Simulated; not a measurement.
# GaPHCl (triplet): PBE, r2SCAN, PBE0, B3LYP, BHLYP, wB97M-V over vertical spin and charge gaps, cc-pVDZ, part 2 of 3

Gaussian basis; cc-pVDZ, all electrons in the functionals. Earlier steps stand in the parts before.

## (12) PBE0, charge 0, triplet

Input file in.yaml:

```yaml
crystal:
  periodic: [false, false, false]
  atoms:
    - {symbol: Cl, position_ang: [0.000000, -0.627156, 1.777412]}
    - {symbol: Ga, position_ang: [0.000000, 0.566923, -0.017738]}
    - {symbol: P, position_ang: [0.000000, -0.627024, -2.001300]}
    - {symbol: H, position_ang: [0.000000, 2.111491, 0.208287]}
basis:
  gaussian: {orbitals: cc-pVDZ}
magnetization: {spin_polarized: true, initial_magnetization: 2}
hamiltonian: {xc: {name: PBE0}}
output: {orbitals: {seedname: orbitals}}
```

Launch:

```console
dft run in.yaml --threads 1 --pin off --events-out ev --progress --plain --max-ram 2560MiB --backend cpu
```

Standard output (excerpt; [...] marks lines left out):

```text
Functional definition: PBE0
  name "PBE0"
  cite "Adamo & Barone, J. Chem. Phys. 110, 6158 (1999) doi:10.1063/1.478522"
  cite "Perdew, Burke & Ernzerhof, Phys. Rev. Lett. 77, 3865 (1996) doi:10.1103/PhysRevLett.77.3865"
  parent pbe
[...]
753 factors; integrals over basis functions are off by at most 8.4e-4 eV
[...]
mean field -74190.45966085 eV, -2726.4491044366 hartree, gradient 3.1e-5 eV, S^2 2.006480; 0 other end points of the search recorded, 0 dependent functions left out
reference -74190.45968809 eV, -2726.4491054375 hartree; 33, 31 occupied and 35, 37 virtual orbitals, 753 factors
Total energy: -74190.45968809 eV, -2726.4491054375 hartree
```

Run time: 3.2 s. Hardware: 1 thread of AMD EPYC 7R13, shared host.

From the report: ⟨S²⟩ of the determinant 2.006 (pure triplet: 2.00).

## (13) PBE0, charge 0, singlet

in.yaml, as its differences from that of step 12:

```diff
@@ -9,3 +9,3 @@
   gaussian: {orbitals: cc-pVDZ}
-magnetization: {spin_polarized: true, initial_magnetization: 2}
+magnetization: {spin_polarized: true, initial_magnetization: 0}
 hamiltonian: {xc: {name: PBE0}}
```

Launched as before.

Standard output (excerpt; [...] marks lines left out):

```text
Functional definition: PBE0
  name "PBE0"
  cite "Adamo & Barone, J. Chem. Phys. 110, 6158 (1999) doi:10.1063/1.478522"
  cite "Perdew, Burke & Ernzerhof, Phys. Rev. Lett. 77, 3865 (1996) doi:10.1103/PhysRevLett.77.3865"
  parent pbe
[...]
753 factors; integrals over basis functions are off by at most 8.4e-4 eV
[...]
mean field -74190.13107401 eV, -2726.4370290930 hartree, gradient 2.0e-6 eV, S^2 0.989114; 7 other end points of the search recorded, 0 dependent functions left out
reference -74190.13110070 eV, -2726.4370300738 hartree; 32, 32 occupied and 36, 36 virtual orbitals, 753 factors
Total energy: -74190.13110070 eV, -2726.4370300738 hartree
```

Run time: 16 s. Hardware: 1 thread of AMD EPYC 7R13, shared host; peak memory 0.26 GiB.

From the report: ⟨S²⟩ of the determinant 0.989 (pure singlet: 0.00). The determinant of PBE0 (⟨S²⟩ 0.99) is far from a pure spin state, so its energy mixes those of several spin states; that is harmless only where they are near-degenerate.

From charge 0, triplet: +31.7 kJ/mol.

## (14) PBE0, charge 0, quintet

in.yaml, as its differences from that of step 13:

```diff
@@ -9,3 +9,3 @@
   gaussian: {orbitals: cc-pVDZ}
-magnetization: {spin_polarized: true, initial_magnetization: 0}
+magnetization: {spin_polarized: true, initial_magnetization: 4}
 hamiltonian: {xc: {name: PBE0}}
```

Launched as before.

Standard output (excerpt; [...] marks lines left out):

```text
Functional definition: PBE0
  name "PBE0"
  cite "Adamo & Barone, J. Chem. Phys. 110, 6158 (1999) doi:10.1063/1.478522"
  cite "Perdew, Burke & Ernzerhof, Phys. Rev. Lett. 77, 3865 (1996) doi:10.1103/PhysRevLett.77.3865"
  parent pbe
[...]
753 factors; integrals over basis functions are off by at most 8.4e-4 eV
[...]
mean field -74186.09524923 eV, -2726.2887152679 hartree, gradient 3.2e-5 eV, S^2 6.004842; 3 other end points of the search recorded, 0 dependent functions left out
reference -74186.09527845 eV, -2726.2887163414 hartree; 34, 30 occupied and 34, 38 virtual orbitals, 753 factors
Total energy: -74186.09527845 eV, -2726.2887163414 hartree
```

It took 4.5 s on 1 thread of AMD EPYC 7R13, shared host.

From the report: ⟨S²⟩ of the determinant 6.005 (pure quintet: 6.00).

From charge 0, triplet: +421.1 kJ/mol.

## (15) PBE0, charge 1, doublet

in.yaml, as its differences from that of step 14:

```diff
@@ -9,4 +9,5 @@
   gaussian: {orbitals: cc-pVDZ}
-magnetization: {spin_polarized: true, initial_magnetization: 4}
+total_charge: 1
+magnetization: {spin_polarized: true, initial_magnetization: 1}
 hamiltonian: {xc: {name: PBE0}}
-output: {orbitals: {seedname: orbitals}}
+output: {forces: true, orbitals: {seedname: orbitals}}
```

Same command.

Standard output:

```text
Functional definition: PBE0
  name "PBE0"
  cite "Adamo & Barone, J. Chem. Phys. 110, 6158 (1999) doi:10.1063/1.478522"
  cite "Perdew, Burke & Ernzerhof, Phys. Rev. Lett. 77, 3865 (1996) doi:10.1103/PhysRevLett.77.3865"
  parent pbe
  parameter a = 0.25
  parameter kappa = 0.804
  parameter beta = 0.06672455060314922
  exchange = (1 - a)*pbe_x(kappa = kappa, mu = beta*pi^2/3) + a*exact_x
  correlation = pbe_c(beta = beta)
752 factors; integrals over basis functions are off by at most 8.4e-4 eV
mean field evaluation 1: about -74176.5001 eV, gradient 2.3e1 eV
mean field evaluation 2: about -74092.2053 eV, gradient 8.5e1 eV
mean field evaluation 4: about -74180.4639 eV, gradient 2.9e0 eV
mean field evaluation 8: about -74180.5631 eV, gradient 1.5e-1 eV
mean field evaluation 16: about -74180.5636 eV, gradient 3.9e-3 eV
mean field evaluation 32: about -74180.6661 eV, gradient 8.6e-6 eV
mean field evaluation 64: about -74180.6764 eV, gradient 1.1e-3 eV
mean field -74180.67637341 eV, -2726.0895752544 hartree, gradient 4.2e-6 eV, S^2 1.297983; 8 other end points of the search recorded, 0 dependent functions left out
the calculation of the forces begins
reference -74180.67639984 eV, -2726.0895762259 hartree; 32, 31 occupied and 36, 37 virtual orbitals, 752 factors
Total energy: -74180.67639984 eV, -2726.0895762259 hartree
Atom 0 at     0.000000    -0.627156     1.777412 Å, force     0.000000    -0.144834    -0.672545 eV/Å
Atom 1 at     0.000000     0.566923    -0.017738 Å, force    -0.000000     0.850942     1.603527 eV/Å
Atom 2 at     0.000000    -0.627024    -2.001300 Å, force     0.000000    -0.581417    -0.547737 eV/Å
Atom 3 at     0.000000     2.111491     0.208287 Å, force     0.000000    -0.124691    -0.383245 eV/Å
Dipole moment:    -0.000000     0.012361    -1.115047 e Å
```

It took 19 s on 1 thread of AMD EPYC 7R13, shared host.

From the report: ⟨S²⟩ of the determinant 1.298 (pure doublet: 0.75). The determinant of PBE0 (⟨S²⟩ 1.30) is far from a pure spin state, so its energy mixes those of several spin states; that is harmless only where they are near-degenerate.

From charge 0, triplet: +943.9 kJ/mol.

## (16) PBE0, charge 1, quartet

in.yaml, as its differences from that of step 15:

```diff
@@ -10,4 +10,4 @@
 total_charge: 1
-magnetization: {spin_polarized: true, initial_magnetization: 1}
+magnetization: {spin_polarized: true, initial_magnetization: 3}
 hamiltonian: {xc: {name: PBE0}}
-output: {forces: true, orbitals: {seedname: orbitals}}
+output: {orbitals: {seedname: orbitals}}
```

The command is unchanged.

Standard output (excerpt; [...] marks lines left out):

```text
Functional definition: PBE0
  name "PBE0"
  cite "Adamo & Barone, J. Chem. Phys. 110, 6158 (1999) doi:10.1063/1.478522"
  cite "Perdew, Burke & Ernzerhof, Phys. Rev. Lett. 77, 3865 (1996) doi:10.1103/PhysRevLett.77.3865"
  parent pbe
[...]
752 factors; integrals over basis functions are off by at most 8.4e-4 eV
[...]
mean field -74180.80830019 eV, -2726.0944234741 hartree, gradient 4.6e-5 eV, S^2 3.759259; 0 other end points of the search recorded, 0 dependent functions left out
reference -74180.80832706 eV, -2726.0944244618 hartree; 33, 30 occupied and 35, 38 virtual orbitals, 752 factors
Total energy: -74180.80832706 eV, -2726.0944244618 hartree
```

Run time: 3.3 s. Hardware: 1 thread of AMD EPYC 7R13, shared host.

From the report: ⟨S²⟩ of the determinant 3.759 (pure quartet: 3.75).

From charge 0, triplet: +931.2 kJ/mol.

## (17) B3LYP, charge 0, triplet

in.yaml, as its differences from that of step 16:

```diff
@@ -9,5 +9,3 @@
   gaussian: {orbitals: cc-pVDZ}
-total_charge: 1
-magnetization: {spin_polarized: true, initial_magnetization: 3}
-hamiltonian: {xc: {name: PBE0}}
-output: {orbitals: {seedname: orbitals}}
+magnetization: {spin_polarized: true, initial_magnetization: 2}
+hamiltonian: {xc: {name: B3LYP}}
```

Same command.

Standard output (excerpt; [...] marks lines left out):

```text
Functional definition: B3LYP
  name "B3LYP"
  cite "Stephens, Devlin, Chabalowski & Frisch, J. Phys. Chem. 98, 11623 (1994) doi:10.1021/j100096a001"
  cite "Becke, Phys. Rev. A 38, 3098 (1988) doi:10.1103/PhysRevA.38.3098"
  cite "Lee, Yang & Parr, Phys. Rev. B 37, 785 (1988) doi:10.1103/PhysRevB.37.785"
  cite "Vosko, Wilk & Nusair, Can. J. Phys. 58, 1200 (1980) doi:10.1139/p80-159"
[...]
753 factors; integrals over basis functions are off by at most 8.4e-4 eV
[...]
mean field -74207.09840065 eV, -2727.0605668459 hartree, gradient 3.5e-5 eV, S^2 2.004842; 0 other end points of the search recorded, 0 dependent functions left out
reference -74207.09863803 eV, -2727.0605755694 hartree; 33, 31 occupied and 35, 37 virtual orbitals, 753 factors
Total energy: -74207.09863803 eV, -2727.0605755694 hartree
```

Wall time 3.2 s (1 thread of AMD EPYC 7R13, shared host).

From the report: ⟨S²⟩ of the determinant 2.005 (pure triplet: 2.00).

## (18) B3LYP, charge 0, singlet

in.yaml, as its differences from that of step 17:

```diff
@@ -9,3 +9,3 @@
   gaussian: {orbitals: cc-pVDZ}
-magnetization: {spin_polarized: true, initial_magnetization: 2}
+magnetization: {spin_polarized: true, initial_magnetization: 0}
 hamiltonian: {xc: {name: B3LYP}}
```

The command is unchanged.

Standard output (excerpt; [...] marks lines left out):

```text
Functional definition: B3LYP
  name "B3LYP"
  cite "Stephens, Devlin, Chabalowski & Frisch, J. Phys. Chem. 98, 11623 (1994) doi:10.1021/j100096a001"
  cite "Becke, Phys. Rev. A 38, 3098 (1988) doi:10.1103/PhysRevA.38.3098"
  cite "Lee, Yang & Parr, Phys. Rev. B 37, 785 (1988) doi:10.1103/PhysRevB.37.785"
  cite "Vosko, Wilk & Nusair, Can. J. Phys. 58, 1200 (1980) doi:10.1139/p80-159"
[...]
753 factors; integrals over basis functions are off by at most 8.4e-4 eV
[...]
mean field -74206.83371950 eV, -2727.0508399931 hartree, gradient 2.6e-6 eV, S^2 0.980914; 9 other end points of the search recorded, 0 dependent functions left out
reference -74206.83395610 eV, -2727.0508486881 hartree; 32, 32 occupied and 36, 36 virtual orbitals, 753 factors
Total energy: -74206.83395610 eV, -2727.0508486881 hartree
```

It took 19 s on 1 thread of AMD EPYC 7R13, shared host; peak memory 0.26 GiB.

From the report: ⟨S²⟩ of the determinant 0.981 (pure singlet: 0.00). The determinant of B3LYP (⟨S²⟩ 0.98) is far from a pure spin state, so its energy mixes those of several spin states; that is harmless only where they are near-degenerate.

From charge 0, triplet: +25.5 kJ/mol.

## (19) B3LYP, charge 0, quintet

in.yaml, as its differences from that of step 18:

```diff
@@ -9,3 +9,3 @@
   gaussian: {orbitals: cc-pVDZ}
-magnetization: {spin_polarized: true, initial_magnetization: 0}
+magnetization: {spin_polarized: true, initial_magnetization: 4}
 hamiltonian: {xc: {name: B3LYP}}
```

Same command.

Standard output (excerpt; [...] marks lines left out):

```text
Functional definition: B3LYP
  name "B3LYP"
  cite "Stephens, Devlin, Chabalowski & Frisch, J. Phys. Chem. 98, 11623 (1994) doi:10.1021/j100096a001"
  cite "Becke, Phys. Rev. A 38, 3098 (1988) doi:10.1103/PhysRevA.38.3098"
  cite "Lee, Yang & Parr, Phys. Rev. B 37, 785 (1988) doi:10.1103/PhysRevB.37.785"
  cite "Vosko, Wilk & Nusair, Can. J. Phys. 58, 1200 (1980) doi:10.1139/p80-159"
[...]
753 factors; integrals over basis functions are off by at most 8.4e-4 eV
[...]
mean field -74202.67701028 eV, -2726.8980837467 hartree, gradient 2.4e-5 eV, S^2 6.004950; 6 other end points of the search recorded, 0 dependent functions left out
reference -74202.67724407 eV, -2726.8980923385 hartree; 34, 30 occupied and 34, 38 virtual orbitals, 753 factors
Total energy: -74202.67724407 eV, -2726.8980923385 hartree
```

Run time: 7.5 s. Hardware: 1 thread of AMD EPYC 7R13, shared host.

From the report: ⟨S²⟩ of the determinant 6.005 (pure quintet: 6.00).

From charge 0, triplet: +426.6 kJ/mol.

## (20) B3LYP, charge 1, doublet

in.yaml, as its differences from that of step 19:

```diff
@@ -9,3 +9,4 @@
   gaussian: {orbitals: cc-pVDZ}
-magnetization: {spin_polarized: true, initial_magnetization: 4}
+total_charge: 1
+magnetization: {spin_polarized: true, initial_magnetization: 1}
 hamiltonian: {xc: {name: B3LYP}}
```

Same command.

Standard output (excerpt; [...] marks lines left out):

```text
Functional definition: B3LYP
  name "B3LYP"
  cite "Stephens, Devlin, Chabalowski & Frisch, J. Phys. Chem. 98, 11623 (1994) doi:10.1021/j100096a001"
  cite "Becke, Phys. Rev. A 38, 3098 (1988) doi:10.1103/PhysRevA.38.3098"
  cite "Lee, Yang & Parr, Phys. Rev. B 37, 785 (1988) doi:10.1103/PhysRevB.37.785"
  cite "Vosko, Wilk & Nusair, Can. J. Phys. 58, 1200 (1980) doi:10.1139/p80-159"
[...]
752 factors; integrals over basis functions are off by at most 8.4e-4 eV
[...]
mean field -74197.46304852 eV, -2726.7064741862 hartree, gradient 5.0e-6 eV, S^2 1.231309; 11 other end points of the search recorded, 0 dependent functions left out
reference -74197.46328131 eV, -2726.7064827412 hartree; 32, 31 occupied and 36, 37 virtual orbitals, 752 factors
Total energy: -74197.46328131 eV, -2726.7064827412 hartree
```

Wall time 21 s (1 thread of AMD EPYC 7R13, shared host); peak memory 0.25 GiB.

From the report: ⟨S²⟩ of the determinant 1.231 (pure doublet: 0.75).

From charge 0, triplet: +929.7 kJ/mol.

## (21) B3LYP, charge 1, quartet

in.yaml, as its differences from that of step 20:

```diff
@@ -10,3 +10,3 @@
 total_charge: 1
-magnetization: {spin_polarized: true, initial_magnetization: 1}
+magnetization: {spin_polarized: true, initial_magnetization: 3}
 hamiltonian: {xc: {name: B3LYP}}
```

Launched as before.

Standard output (excerpt; [...] marks lines left out):

```text
Functional definition: B3LYP
  name "B3LYP"
  cite "Stephens, Devlin, Chabalowski & Frisch, J. Phys. Chem. 98, 11623 (1994) doi:10.1021/j100096a001"
  cite "Becke, Phys. Rev. A 38, 3098 (1988) doi:10.1103/PhysRevA.38.3098"
  cite "Lee, Yang & Parr, Phys. Rev. B 37, 785 (1988) doi:10.1103/PhysRevB.37.785"
  cite "Vosko, Wilk & Nusair, Can. J. Phys. 58, 1200 (1980) doi:10.1139/p80-159"
[...]
752 factors; integrals over basis functions are off by at most 8.4e-4 eV
[...]
mean field -74197.48576972 eV, -2726.7073091749 hartree, gradient 5.3e-5 eV, S^2 3.758692; 2 other end points of the search recorded, 0 dependent functions left out
reference -74197.48600286 eV, -2726.7073177426 hartree; 33, 30 occupied and 35, 38 virtual orbitals, 752 factors
Total energy: -74197.48600286 eV, -2726.7073177426 hartree
```

Run time: 3.7 s. Hardware: 1 thread of AMD EPYC 7R13, shared host.

From the report: ⟨S²⟩ of the determinant 3.759 (pure quartet: 3.75).

From charge 0, triplet: +927.5 kJ/mol.

## (22) BHLYP, charge 0, triplet

in.yaml, as its differences from that of step 21:

```diff
@@ -9,4 +9,3 @@
   gaussian: {orbitals: cc-pVDZ}
-total_charge: 1
-magnetization: {spin_polarized: true, initial_magnetization: 3}
-hamiltonian: {xc: {name: B3LYP}}
+magnetization: {spin_polarized: true, initial_magnetization: 2}
+hamiltonian: {xc: {name: BHLYP}}
```

Launched as before.

Standard output (excerpt; [...] marks lines left out):

```text
Functional definition: BHLYP
  name "BHLYP"
  cite "Becke, J. Chem. Phys. 98, 1372 (1993) doi:10.1063/1.464304"
  cite "Becke, Phys. Rev. A 38, 3098 (1988) doi:10.1103/PhysRevA.38.3098"
  cite "Lee, Yang & Parr, Phys. Rev. B 37, 785 (1988) doi:10.1103/PhysRevB.37.785"
[...]
753 factors; integrals over basis functions are off by at most 8.4e-4 eV
[...]
mean field -74204.36043320 eV, -2726.9599483980 hartree, gradient 7.6e-5 eV, S^2 2.006419; 0 other end points of the search recorded, 0 dependent functions left out
reference -74204.36059420 eV, -2726.9599543148 hartree; 33, 31 occupied and 35, 37 virtual orbitals, 753 factors
Total energy: -74204.36059420 eV, -2726.9599543148 hartree
```

Run time: 2.8 s. Hardware: 1 thread of AMD EPYC 7R13, shared host.

From the report: ⟨S²⟩ of the determinant 2.006 (pure triplet: 2.00).

(Part 2 of 3 ends here.)
